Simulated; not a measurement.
# TiTeSe: from a guess to a relaxed structure, part 2 of 3

Where does this trial cell of TiTeSe go when cell and atoms are let free?

DFT PBE, scalar-relativistic, plane waves, PAW. Earlier steps stand in the parts before.

### 3 Relaxation on the finer mesh

Input file input.yaml:

```yaml
crystal:
  lattice:
    - [4.44319684, 0.0, 0.0]
    - [-2.22159842, 3.84792134, 0.0]
    - [0.0, 0.0, 5.30280756]
  atoms:
    - { symbol: Ti, position: [0.66666667, 0.33333333, 0.5] }
    - { symbol: Te, position: [0.33333333, 0.66666667, 0.5] }
    - { symbol: Se, position: [0.0, 0.0, 0.0] }
basis:
  ecutwfc: 420
kpoints:
  mp_grid: { grid: [12, 12, 10] }
hamiltonian:
  xc: pbe
scf:
  occupations: { method: gaussian, width: 0.1 }
output:
  forces: true
  stress: true
  eigenvalues: true
  write_density: true
  write_potential: true
  elf: true
  volumetric_format: npy
relax:
  adjacent_minimum: "off"
  f_tol: 0.01
  max_steps: 80
  cell: { stress_tol: 0.05 }
```

Launch:

```console
> dft run input.yaml --threads 1 --pin off --max-ram 2560MiB --backend cpu --events-out ev --progress --plain --runs-dir out
```

Output:

```text
Warning: RAYON_NUM_THREADS=1 ignored (pool sized by the plan → 1); use --threads N
Engine: dft, x86_64-unknown-linux-gnu
Pseudopotentials: kind: paw
Pseudopotential: Ti, paw, valence charge 12, recommended cutoff 420 eV (normal), Ti.paw
Pseudopotential: Te, paw, valence charge 16, recommended cutoff 420 eV (normal), Te.paw
Pseudopotential: Se, paw, valence charge 16, recommended cutoff 420 eV (normal), Se.paw
Functional definition: PBE
  parameter kappa = 0.804
  parameter beta = 0.06672455060314922
  exchange = pbe_x(kappa = kappa, mu = beta*pi^2/3)
  correlation = pbe_c(beta = beta)
Crystal: 3 atoms, lattice volume = 90.662 Å³
Basis set: ecut = 420 eV, 1811 PW (Γ), exchange–correlation on 60×60×72 points (8 copies of the dense FFT grid, shifted against one another)
Bands: 27, of which v1, the nominal top of the filled ones, is band 22 counted from 1 (21 counted from 0)
Symmetry: 12 space group operations
Space group: P-6m2 (ITA 187), of the structure as read, at distance tolerance 4.5e-5 Å
k-points: 114 of 1440 (time reversal used)
Non-local potential: Ti, projectors of the file, l = 0: 3, l = 1: 2, l = 2: 3, l = 3: 1
Non-local potential: Te, projectors of the file, l = 0: 2, l = 1: 2, l = 2: 2, l = 3: 2
Non-local potential: Se, projectors of the file, l = 0: 2, l = 1: 2, l = 2: 3, l = 3: 1
PAW form: soft (Blöchl's): semilocal exchange-correlation on the pseudo side does not see the compensation charge
PAW one-centre angular grid: Ti, 590 points (default); XC on 64 Gauss nodes
PAW one-centre angular grid: Te, 590 points (default); XC on 64 Gauss nodes
PAW one-centre angular grid: Se, 590 points (default); XC on 64 Gauss nodes
Initial density: superposition of atomic densities (neutral atoms: chi_scale 0, normalization atom), corrected by the library's trained network
Initial wavefunctions: pseudopotential atomic-orbital guess
Functional: x = pbe(κ = 0.804, μ = 0.2195149727645171), c = pbe(β = 0.06672455060314922)
SCF iter   1: F=—  HF=-14947.978879 eV  |F-HF|=—  |Δ(HF+E_count)|=         —  Δρ=8.65e-3  dr2=2.00e-1  ethr=1.77e-3  ⟨swp⟩=6.0  Hψ=13779  notcnv=0
preconditioner: auto → LDOS  [metal: Δε(μ)=0.024 eV  Ē_g=5.538 eV  σ=0.100 eV  W_gap=0.13  n_scr=22 (ndim 8)  ℏωp=15.6 eV  f_vac=0.025  D(μ)=2.30/eV (n_scr^D=20)  β→1.0]
SCF iter   2: F=—  HF=-14947.977078 eV  |F-HF|=—  |Δ(HF+E_count)|=   1.80e-3  Δρ=8.73e-3  dr2=1.74e-1  ethr=4.54e-4  ⟨swp⟩=1.5  Hψ=4105  notcnv=0
SCF iter   3: F=—  HF=-14947.965420 eV  |F-HF|=—  |Δ(HF+E_count)|=   1.17e-2  Δρ=7.80e-4  dr2=9.12e-4  ethr=3.96e-4  ⟨swp⟩=1.2  Hψ=3076  notcnv=0
SCF iter   4: F=—  HF=-14947.965483 eV  |F-HF|=—  |Δ(HF+E_count)|=   6.24e-5  Δρ=2.40e-4  dr2=7.89e-5  ethr=2.07e-6  ⟨swp⟩=2.1  Hψ=3930  notcnv=0
SCF iter   5: F=—  HF=-14947.965496 eV  |F-HF|=—  |Δ(HF+E_count)|=   1.32e-5  Δρ=4.59e-5  dr2=2.78e-6  ethr=1.79e-7  ⟨swp⟩=2.2  Hψ=3846  notcnv=0
SCF iter   6: F=—  HF=-14947.965497 eV  |F-HF|=—  |Δ(HF+E_count)|=   1.35e-6  Δρ=9.91e-6  dr2=1.23e-7  ethr=6.32e-9  ⟨swp⟩=2.0  Hψ=3968  notcnv=0
SCF iter   7: F=-14947.965497 eV  HF=-14947.965497 eV  |F-HF|=4.09e-9  |Δ(HF+E_count)|=   4.38e-8  Δρ=2.92e-6  dr2=9.49e-9  ethr=2.27e-10  ⟨swp⟩=11.2  Hψ=20853  notcnv=0
SCF 1 converged in 7 iterations: F = -14947.965497 eV  dr2 = 9.49e-9
relax step   1: F+E_penalty+E_count = -14947.96549743 eV  Δ(F+E_penalty+E_count) = +0.000e0 eV  max|allowed force component| = 5.551e-17 eV/Å  Δτ_max = 0.0000 Å  P = -1.124 GPa  Ω = 90.662 Å³  (7 SCF iters, dr2 threshold 1.00e-7 eV, accepted)
Crystal: 3 atoms, lattice volume = 88.893 Å³
Basis set: ecut = 420 eV, 1787 PW (Γ), exchange–correlation on 60×60×72 points (8 copies of the dense FFT grid, shifted against one another)
Initial density: handed on by an earlier stage of this run
Initial wavefunctions: those handed on with the density
iter 1 solved again at ethr=7.20e-5 eV; its pass at ethr=3.10e-3 eV (dr2=3.17e-2 eV) is discarded
SCF iter   1: F=—  HF=-14948.291646 eV  |F-HF|=—  |Δ(HF+E_count)|=         —  Δρ=4.01e-3  dr2=3.22e-2  ethr=7.20e-5  ⟨swp⟩=2.0  Hψ=17963  notcnv=0
preconditioner: auto → LDOS  [metal: Δε(μ)=0.016 eV  Ē_g=5.576 eV  σ=0.100 eV  W_gap=0.09  n_scr=20 (ndim 8)  ℏωp=15.8 eV  f_vac=0.013  D(μ)=2.16/eV (n_scr^D=20)  β→1.0]
SCF iter   2: F=—  HF=-14948.293840 eV  |F-HF|=—  |Δ(HF+E_count)|=   2.19e-3  Δρ=4.99e-3  dr2=5.06e-2  ethr=7.20e-5  ⟨swp⟩=1.9  Hψ=3351  notcnv=0
SCF iter   3: F=—  HF=-14948.290125 eV  |F-HF|=—  |Δ(HF+E_count)|=   3.71e-3  Δρ=3.11e-4  dr2=8.40e-5  ethr=7.20e-5  ⟨swp⟩=1.0  Hψ=3080  notcnv=0
SCF iter   4: F=—  HF=-14948.290232 eV  |F-HF|=—  |Δ(HF+E_count)|=   1.07e-4  Δρ=1.16e-4  dr2=1.37e-5  ethr=1.91e-7  ⟨swp⟩=2.0  Hψ=5212  notcnv=0
SCF iter   5: F=—  HF=-14948.290230 eV  |F-HF|=—  |Δ(HF+E_count)|=   2.51e-6  Δρ=3.41e-5  dr2=1.31e-6  ethr=3.11e-8  ⟨swp⟩=2.0  Hψ=5456  notcnv=0
SCF iter   6: F=—  HF=-14948.290230 eV  |F-HF|=—  |Δ(HF+E_count)|=   3.61e-7  Δρ=3.41e-5  dr2=2.04e-6  ethr=6.82e-10  ⟨swp⟩=11.4  Hψ=28848  notcnv=0
SCF iter   7: F=-14948.290230 eV  HF=-14948.290230 eV  |F-HF|=9.44e-9  |Δ(HF+E_count)|=   2.32e-7  Δρ=3.81e-6  dr2=1.34e-8  ethr=6.82e-10  ⟨swp⟩=7.7  Hψ=22867  notcnv=0
SCF 2 converged in 7 iterations: F = -14948.290230 eV  dr2 = 1.34e-8
relax step   2: F+E_penalty+E_count = -14948.29022992 eV  Δ(F+E_penalty+E_count) = -3.247e-1 eV  max|allowed force component| = 1.604e-16 eV/Å  Δτ_max = 0.0000 Å  P = -2.577 GPa  Ω = 88.893 Å³  energy of the carried Pulay correction = +1.637e-4 eV  (7 SCF iters, dr2 threshold 3.00e-7 eV, accepted)
Crystal: 3 atoms, lattice volume = 84.644 Å³
Basis set: ecut = 420 eV, 1629 PW (Γ), exchange–correlation on 60×60×72 points (8 copies of the dense FFT grid, shifted against one another)
iter 1 solved again at ethr=8.86e-4 eV; its pass at ethr=3.10e-3 eV (dr2=3.90e-1 eV) is discarded
SCF iter   1: F=—  HF=-14948.578156 eV  |F-HF|=—  |Δ(HF+E_count)|=         —  Δρ=1.36e-2  dr2=3.93e-1  ethr=8.86e-4  ⟨swp⟩=1.0  Hψ=16327  notcnv=0
preconditioner: auto → Kerker (q_TF=auto, 2.446 Å⁻¹)  [metal: Δε(μ)=0.009 eV  Ē_g=5.673 eV  σ=0.100 eV  W_gap=0.05  n_scr=20 (ndim 8)  ℏωp=16.1 eV  f_vac=0.004  D(μ)=2.37/eV (n_scr^D=20)]
SCF iter   2: F=—  HF=-14948.559243 eV  |F-HF|=—  |Δ(HF+E_count)|=   1.89e-2  Δρ=7.45e-3  dr2=1.24e-1  ethr=8.86e-4  ⟨swp⟩=1.8  Hψ=3220  notcnv=0
SCF iter   3: F=—  HF=-14948.551859 eV  |F-HF|=—  |Δ(HF+E_count)|=   7.38e-3  Δρ=3.83e-3  dr2=3.67e-2  ethr=2.82e-4  ⟨swp⟩=2.0  Hψ=3648  notcnv=0
SCF iter   4: F=—  HF=-14948.548392 eV  |F-HF|=—  |Δ(HF+E_count)|=   3.47e-3  Δρ=7.52e-4  dr2=9.83e-4  ethr=8.34e-5  ⟨swp⟩=1.0  Hψ=3078  notcnv=0
SCF iter   5: F=—  HF=-14948.548042 eV  |F-HF|=—  |Δ(HF+E_count)|=   3.50e-4  Δρ=3.87e-4  dr2=2.75e-4  ethr=2.23e-6  ⟨swp⟩=2.0  Hψ=5492  notcnv=0
SCF iter   6: F=—  HF=-14948.548048 eV  |F-HF|=—  |Δ(HF+E_count)|=   6.96e-6  Δρ=1.22e-4  dr2=2.68e-5  ethr=6.25e-7  ⟨swp⟩=2.0  Hψ=3472  notcnv=0
SCF iter   7: F=—  HF=-14948.548013 eV  |F-HF|=—  |Δ(HF+E_count)|=   3.56e-5  Δρ=3.87e-5  dr2=2.10e-6  ethr=6.10e-8  ⟨swp⟩=2.0  Hψ=5504  notcnv=0
SCF iter   8: F=—  HF=-14948.548012 eV  |F-HF|=—  |Δ(HF+E_count)|=   6.49e-7  Δρ=1.44e-5  dr2=3.45e-7  ethr=6.82e-10  ⟨swp⟩=12.5  Hψ=32405  notcnv=0
SCF iter   9: F=-14948.548012 eV  HF=-14948.548012 eV  |F-HF|=1.78e-8  |Δ(HF+E_count)|=   7.64e-9  Δρ=4.41e-6  dr2=2.93e-8  ethr=6.82e-10  ⟨swp⟩=9.7  Hψ=23657  notcnv=0
SCF 3 converged in 9 iterations: F = -14948.548012 eV  dr2 = 2.93e-8
relax step   3: F+E_penalty+E_count = -14948.54801223 eV  Δ(F+E_penalty+E_count) = -2.578e-1 eV  max|allowed force component| = 8.018e-17 eV/Å  Δτ_max = 0.0000 Å  P = -2.108 GPa  Ω = 84.644 Å³  energy of the carried Pulay correction = +5.472e-4 eV  (9 SCF iters, dr2 threshold 3.00e-7 eV, accepted)
[... from here on, the SCF cycles and remarks between the steps are left out ...]
relax step   4: F+E_penalty+E_count = -14948.77473294 eV  Δ(F+E_penalty+E_count) = -2.267e-1 eV  max|allowed force component| = 1.419e-16 eV/Å  Δτ_max = 0.0000 Å  P = -1.712 GPa  Ω = 80.734 Å³  energy of the carried Pulay correction = +9.174e-4 eV  (8 SCF iters, dr2 threshold 3.00e-7 eV, accepted)
relax step   5: F+E_penalty+E_count = -14948.96724986 eV  Δ(F+E_penalty+E_count) = -1.925e-1 eV  max|allowed force component| = 1.264e-16 eV/Å  Δτ_max = 0.0000 Å  P = -1.239 GPa  Ω = 76.885 Å³  energy of the carried Pulay correction = +1.298e-3 eV  (8 SCF iters, dr2 threshold 3.00e-7 eV, accepted)
relax step   6: F+E_penalty+E_count = -14949.12560750 eV  Δ(F+E_penalty+E_count) = -1.584e-1 eV  max|allowed force component| = 1.449e-16 eV/Å  Δτ_max = 0.0000 Å  P = -0.777 GPa  Ω = 73.161 Å³  energy of the carried Pulay correction = +1.683e-3 eV  (7 SCF iters, dr2 threshold 3.00e-7 eV, accepted)
relax step   7: F+E_penalty+E_count = -14949.23573734 eV  Δ(F+E_penalty+E_count) = -1.101e-1 eV  max|allowed force component| = 9.252e-17 eV/Å  Δτ_max = 0.0000 Å  P = -0.162 GPa  Ω = 69.524 Å³  energy of the carried Pulay correction = +2.076e-3 eV  (8 SCF iters, dr2 threshold 3.00e-7 eV, accepted)
relax step   8: F+E_penalty+E_count = -14949.27533266 eV  Δ(F+E_penalty+E_count) = -3.960e-2 eV  max|allowed force component| = 4.934e-17 eV/Å  Δτ_max = 0.0000 Å  P = -0.126 GPa  Ω = 66.713 Å³  energy of the carried Pulay correction = +2.396e-3 eV  (8 SCF iters, dr2 threshold 3.00e-7 eV, accepted)
relax step   9: F+E_penalty+E_count = -14949.27562827 eV  Δ(F+E_penalty+E_count) = -2.956e-4 eV  max|allowed force component| = 4.626e-17 eV/Å  Δτ_max = 0.0000 Å  P = +0.156 GPa  Ω = 66.751 Å³  energy of the carried Pulay correction = +2.390e-3 eV  (6 SCF iters, dr2 threshold 2.27e-7 eV, accepted)
relax step  10: F+E_penalty+E_count = -14949.27576488 eV  Δ(F+E_penalty+E_count) = -1.366e-4 eV  max|allowed force component| = 7.093e-17 eV/Å  Δτ_max = 0.0000 Å  P = -0.053 GPa  Ω = 66.854 Å³  energy of the carried Pulay correction = +2.379e-3 eV  (6 SCF iters, dr2 threshold 1.63e-7 eV, accepted)
relax step  11: F+E_penalty+E_count = -14949.27578247 eV  Δ(F+E_penalty+E_count) = -1.759e-5 eV  max|allowed force component| = 5.551e-17 eV/Å  Δτ_max = 0.0000 Å  P = -0.002 GPa  Ω = 66.795 Å³  energy of the carried Pulay correction = +2.386e-3 eV  (6 SCF iters, dr2 threshold 8.15e-9 eV, accepted)
Basis set: ecut = 420 eV, 1289 PW (Γ), exchange–correlation on 64×64×48 points (8 copies of the dense FFT grid, shifted against one another)
Initial wavefunctions: pseudopotential atomic-orbital guess (no wavefunctions were taken with the density)
iter 1 solved again at ethr=8.73e-8 eV; its pass at ethr=3.10e-3 eV (dr2=3.84e-5 eV) is discarded
SCF iter   1: F=—  HF=-14949.273781 eV  |F-HF|=—  |Δ(HF+E_count)|=         —  Δρ=5.93e-4  dr2=6.27e-6  ethr=8.73e-8  ⟨swp⟩=3.3  Hψ=20349  notcnv=0
preconditioner: auto → Kerker (q_TF=auto, 2.545 Å⁻¹)  [metal: Δε(μ)=0.105 eV  Ē_g=6.546 eV  σ=0.100 eV  W_gap=0.47  n_scr=20 (ndim 8)  ℏωp=18.2 eV  f_vac=0.000  D(μ)=0.74/eV (n_scr^D=0)]
SCF iter   2: F=—  HF=-14949.274770 eV  |F-HF|=—  |Δ(HF+E_count)|=   9.89e-4  Δρ=3.02e-4  dr2=1.70e-6  ethr=1.42e-8  ⟨swp⟩=2.0  Hψ=3780  notcnv=0
SCF iter   3: F=—  HF=-14949.275113 eV  |F-HF|=—  |Δ(HF+E_count)|=   3.43e-4  Δρ=2.18e-5  dr2=3.57e-8  ethr=3.86e-9  ⟨swp⟩=2.0  Hψ=3752  notcnv=0
SCF iter   4: F=—  HF=-14949.275114 eV  |F-HF|=—  |Δ(HF+E_count)|=   1.55e-6  Δρ=2.47e-6  dr2=3.05e-9  ethr=8.11e-11  ⟨swp⟩=2.0  Hψ=5478  notcnv=0
SCF iter   5: F=—  HF=-14949.275114 eV  |F-HF|=—  |Δ(HF+E_count)|=   2.82e-9  Δρ=9.04e-7  dr2=7.45e-10  ethr=6.93e-12  ⟨swp⟩=2.0  Hψ=5484  notcnv=0
SCF iter   6: F=—  HF=-14949.275114 eV  |F-HF|=—  |Δ(HF+E_count)|=  4.98e-10  Δρ=2.21e-7  dr2=7.72e-11  ethr=1.69e-12  ⟨swp⟩=2.0  Hψ=3870  notcnv=0
SCF iter   7: F=-14949.275114 eV  HF=-14949.275114 eV  |F-HF|=3.64e-12  |Δ(HF+E_count)|=  1.64e-11  Δρ=6.90e-8  dr2=5.39e-12  ethr=1.00e-12  ⟨swp⟩=6.4  Hψ=13436  notcnv=0
SCF 12 converged in 7 iterations: F = -14949.275114 eV  dr2 = 5.39e-12
relax step  12: F+E_penalty+E_count = -14949.27511422 eV  Δ(F+E_penalty+E_count) = +6.682e-4 eV  max|allowed force component| = 3.701e-17 eV/Å  Δτ_max = 0.0000 Å  P = +0.006 GPa  Ω = 66.795 Å³  stress off target by 1.69e-2 GPa  SCF on the basis re-selected at this cell (its energy is not comparable with the rows above)  (7 SCF iters)
basis re-selected at this cell: Δ(F+E_penalty+E_count) = +6.682e-4 eV, ΔP = +0.008 GPa vs the last step (what re-selecting the basis moved, of the pressure what is left beyond the Pulay correction that the steps carried, after the strain that the cell walked since its last selection, with what the two solves' SCF thresholds leave and, on support functions, any second-order correction that the steps lacked; it is no measure of the basis error at this ecutwfc). The dense FFT grid was sized anew with the basis: this SCF ran on 32×32×24 points, the steps before it on 30×30×36, so part of this shift can come from that change (see relax.cell in the input reference). This SCF's stress stands 1.69e-2 GPa from its target on what of the cell is left free (relax.cell.stress_tol is 5.00e-2 GPa) and its largest allowed force component is 3.70e-17 eV/Å (relax.f_tol is 1.00e-2 eV/Å): within both
SCF converged after 7 iterations
Free energy (F): -14949.275114 eV
Harris-Foulkes:  -14949.275114 eV  (|F-HF|=3.64e-12)
Internal energy: -14949.271399 eV  (E = F + TS)
E sigma→0 (E₀):  -14949.273257 eV
Entropy (-TS):   -0.003715 eV (-1.238 meV/atom)
Fermi energy:    11.984112 eV
--- Per-component energies (eV) ---
  E_band       = -728.884868
  E_kinetic    = 570.029211
  E_local      = -4053.020729  (includes V_loc(G=0)·N_el)
  E_nonlocal   = -895.232613
  E_hartree    = 2153.663770
  E_xc         = -325.779931
  E_vxc        = -324.117338  (∫ρ·V_xc dr)
  E_paw        = -7622.417762  (= ΣΔE_a)
  E_vpaw       = -333.870309  (= ΣTr[D̂ρ^β])
  E_aug_tail   = -0.000665  (compensation charges beyond the density's cutoff)
  E_ewald      = -4776.512680
  E_smearing   = -0.003715  (= −TS)
  E_closure    = 0.000000  (closes the sum)
  Σ components = -14949.275114   (vs F -14949.275114, Δ=0.00e0)
--- Forces (eV/Å), atoms counted from 1 ---
  atom   1  Ti    -0.00000000     0.00000000     0.00000000
  atom   2  Te     0.00000000    -0.00000000     0.00000000
  atom   3  Se     0.00000000     0.00000000     0.00000000
  max |Σ_I F_I| component: 2.78e-17 eV/Å
--- Stress (GPa, compression-positive) ---
        0.016892      -0.000000       0.000000
       -0.000000       0.016892       0.000000
        0.000000       0.000000      -0.016497
  P = ⅓ Tr σ = 0.0058 GPa (0.058 kbar)
--- Band table (eV; the first three rows and the last of 114) ---
  k-point 0: bands = ["-45.6930", "-36.1685", "-36.1685", "-36.1345", "-36.1345", "-36.1231", "-25.1856", "-25.1463", "-25.1463", "-25.1139", "-25.1139", "-21.9477", "-21.9477", "-21.9182", "-2.5592", "1.5340", "7.0805", "7.0805", "10.0250", "10.2907", "10.2907", "10.9925", "12.6914", "12.6914", "14.0363", "14.0363", "14.2201"]
  k-point 1: bands = ["-45.6926", "-36.1685", "-36.1685", "-36.1346", "-36.1346", "-36.1229", "-25.1837", "-25.1468", "-25.1468", "-25.1138", "-25.1138", "-21.9472", "-21.9472", "-21.9230", "-2.4651", "1.5040", "7.1745", "7.1745", "9.4775", "10.2520", "10.2520", "11.2658", "12.6923", "12.6923", "13.6041", "14.0309", "14.0309"]
  k-point 2: bands = ["-45.6918", "-36.1685", "-36.1685", "-36.1347", "-36.1347", "-36.1225", "-25.1785", "-25.1482", "-25.1482", "-25.1137", "-25.1137", "-21.9460", "-21.9460", "-21.9356", "-2.1903", "1.3807", "7.4488", "7.4488", "8.6311", "10.1355", "10.1355", "11.5473", "12.5372", "12.6390", "12.6390", "14.0485", "14.0485"]
  k-point 113: bands = ["-45.6894", "-36.1684", "-36.1684", "-36.1350", "-36.1349", "-36.1214", "-25.1691", "-25.1524", "-25.1519", "-25.1084", "-25.1037", "-21.9667", "-21.9546", "-21.9529", "-0.7269", "1.0069", "6.0461", "6.2588", "8.0651", "8.4123", "10.8126", "11.8704", "11.9950", "12.5431", "13.5392", "13.7395", "14.4946"]
--- Relaxed structure (11 steps of the walk, 11 accepted, 1 SCFs on fresh bases) ---
  F+E_penalty+E_count = -14949.27511422 eV   max|allowed force component| = 3.701e-17 eV/Å   (the final SCF, on the basis selected at the relaxed cell)
  cell:  # Å, volume = 66.7946 Å³
    - [4.689669114868662, 1.4984798899451087e-32, 0.0]
    - [-2.344834557434331, 4.061372588819544, 0.0]
    - [0.0, 0.0, 3.5069247866629154]
  atoms:
    - { symbol: Ti, position: [0.6666666666666667, 0.33333333333333337, 0.5] }
    - { symbol: Te, position: [0.33333333333333337, 0.6666666666666667, 0.5] }
    - { symbol: Se, position: [4.8282822704208735e-33, 6.184101058535304e-33, 0.0] }
```

Wall time 8.2 min (1 thread of Intel Xeon Platinum 8375C at 2.90GHz (Ice Lake), shared host); peak memory 0.66 GiB.

The steps of the relaxation:

| step | E - E(step 1) (eV/cell) | largest force component (eV/Å) | pressure (GPa) | volume (Å³) |
| --- | --- | --- | --- | --- |
| 1 | 0.0000 | 0.0000 | -1.12 | 90.66 |
| 2 | -0.3247 | 0.0000 | -2.58 | 88.89 |
| 3 | -0.5825 | 0.0000 | -2.11 | 84.64 |
| 4 | -0.8092 | 0.0000 | -1.71 | 80.73 |
| 5 | -1.0018 | 0.0000 | -1.24 | 76.88 |
| 6 | -1.1601 | 0.0000 | -0.78 | 73.16 |
| 7 | -1.2702 | 0.0000 | -0.16 | 69.52 |
| 8 | -1.3098 | 0.0000 | -0.13 | 66.71 |
| 9 | -1.3101 | 0.0000 | 0.16 | 66.75 |
| 10 | -1.3103 | 0.0000 | -0.05 | 66.85 |
| 11 | -1.3103 | 0.0000 | 0.00 | 66.79 |
| 12 | -1.3096 | 0.0000 | 0.01 | 66.79 |

Step 1 is the start. Step 12 repeats the geometry before it on a plane-wave basis chosen anew for that cell, so its energy need not be comparable with the rows above.

|  | before | after | change |
| --- | --- | --- | --- |
| a (Å) | 4.443 | 4.690 | +5.5 % |
| b (Å) | 4.443 | 4.690 | +5.5 % |
| c (Å) | 5.303 | 3.507 | -33.9 % |
| volume (Å³/atom) | 30.22 | 22.26 | -26.3 % |
| shortest distance (Å) | 2.565 | 2.708 | +5.5 % |
| space group (0.01 Å) | P-6m2 | P-6m2 | same |

The run keeps the 12 symmetry operations of the start, so it could not have lowered the symmetry.

Density in a lattice plane of the grid's cell (edges 4.69 and 4.69 Å, at 0.500 of the third edge), which holds Ti and Te.

Ten even steps from '0' (0.08 e/Å³) to '9' (16.62 e/Å³):
```
000000000000000000000000
000000000000000000000000
000000000010000000000000
000000012332100000000000
000000135653100000000000
000001479963100000000000
000002699842000000000000
000013677420000000000000
000012443100000000000000
000001110000000001110000
000000000000000123321000
000000000000002355431000
000000000000013565420000
000000000000124555310000
000000000000134443100000
000000000000122211000000
000000000000001000000000
000000000000000000000000
000000000000000000000000
000000000000000000000000
```
Columns run along the first of these edges and rows up along the second, over one cell in 24 and 20 even steps from the bottom left corner. Atoms in the plane (fractional): Ti at (0.67, 0.33), Te at (0.33, 0.67).

ELF in the same plane.

Ten even steps from '0' (0.01) to '9' (0.74):
```
111112368999999853111111
111124677777787753111111
111246666555666653111111
112466653223566653111111
135666410001466653111111
367764100001567753110012
688752000003678742100013
898741000136798521111114
998642112468996323443225
998754445789953468986435
998766667898535888898535
888766678874368743588425
666655666532587201587324
333333333214895004884112
111111111015996469951011
111111110015888887410011
111111100013566653100111
111111111112344321111111
111111112344555432111111
111111135789998753111111
```
Columns run along the first of these edges and rows up along the second, over one cell in 24 and 20 even steps from the bottom left corner. Atoms in the plane (fractional): Ti at (0.67, 0.33), Te at (0.33, 0.67).

Both are smooth fields of the valence electrons: close to the nuclei they are not physical.

Outside the cores ELF peaks at 0.81 in the shell around Se, 0.9 Å from Se; 0.74 on the Te–Ti line, 1.2 Å from Te.

(Part 2 of 3 ends here.)
